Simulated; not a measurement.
The system is KAlO3.

```
K Al O
1.0
     3.86701    0.00000    0.00000
     0.00000    3.86701    0.00000
     0.00000    0.00000    3.86701
K Al O
1 1 3
Cartesian
  0.0000 0.0000 0.0000
  1.9335 1.9335 1.9335
  0.0000 1.9335 1.9335
  1.9335 0.0000 1.9335
  1.9335 1.9335 0.0000
```

The cell comes from a database or a generator and needn't be the stable form of this composition.

| Quantity | Value |
| --- | --- |
| Program | unnamed code |
| Task | single point |
| Functional | PBEsol |
| Potentials or basis | built-in PAW |
| Cutoff | 420 eV (not typed: the program's choice for these potentials) |
| k mesh | 7 × 7 × 7 |
| Occupations | fermi-dirac, width 0.05 eV |
| Spin | no spin polarisation |

On this cell: pressure -5.8 GPa; largest force zero by symmetry; band gap on the k mesh none (metal or under the smearing width).

The same run follows on a disturbed copy (atoms moved at random, drawn with an rms of 0.05 Å):

```
K Al O
1.0
     3.86701    0.00000    0.00000
     0.00000    3.86701    0.00000
     0.00000    0.00000    3.86701
K Al O
1 1 3
Direct
  0.99843 0.01336 0.00166
  0.49454 0.51332 0.51448
  0.99666 0.50986 0.48218
  0.48225 0.00518 0.48626
  0.50408 0.50396 0.00244
```

Problem. What does the disturbed cell give?

Solution. The energy (extrapolated to zero smearing) moves by +14.0 meV/atom; pressure -5.5 GPa; largest force 0.827 eV/Å; band gap on the k mesh none (metal or under the smearing width).

Forces in eV/Å, atoms in the order of the input:
```
K   -0.089 -0.083 -0.123
Al   0.060 -0.281 -0.775
O   -0.123 -0.001  0.526
O    0.306  0.245  0.438
O   -0.154  0.120 -0.066
```

Stress tensor (GPa, compression positive):
```
-5.71 -0.07  0.07
-0.07 -5.51 -0.11
 0.07 -0.11 -5.36
```

Caveats: the PAW data sets come from PBE, with cores solved anew for the run's functional, which leaves a small shift of forces and pressure.

Run times: of two timed runs behind this (PBEsol single point; inputs of 5 atoms), the shorter needed 2.6 s of wall time and the longer 22 s, on one thread of Intel Xeon at 2.3 GHz. Launch command: `dft run input.yaml --threads 1 --pin off --max-ram 3584MiB --backend cpu --events-out ev --progress --plain --runs-dir out`. The hosts were shared, and the program was a development build.
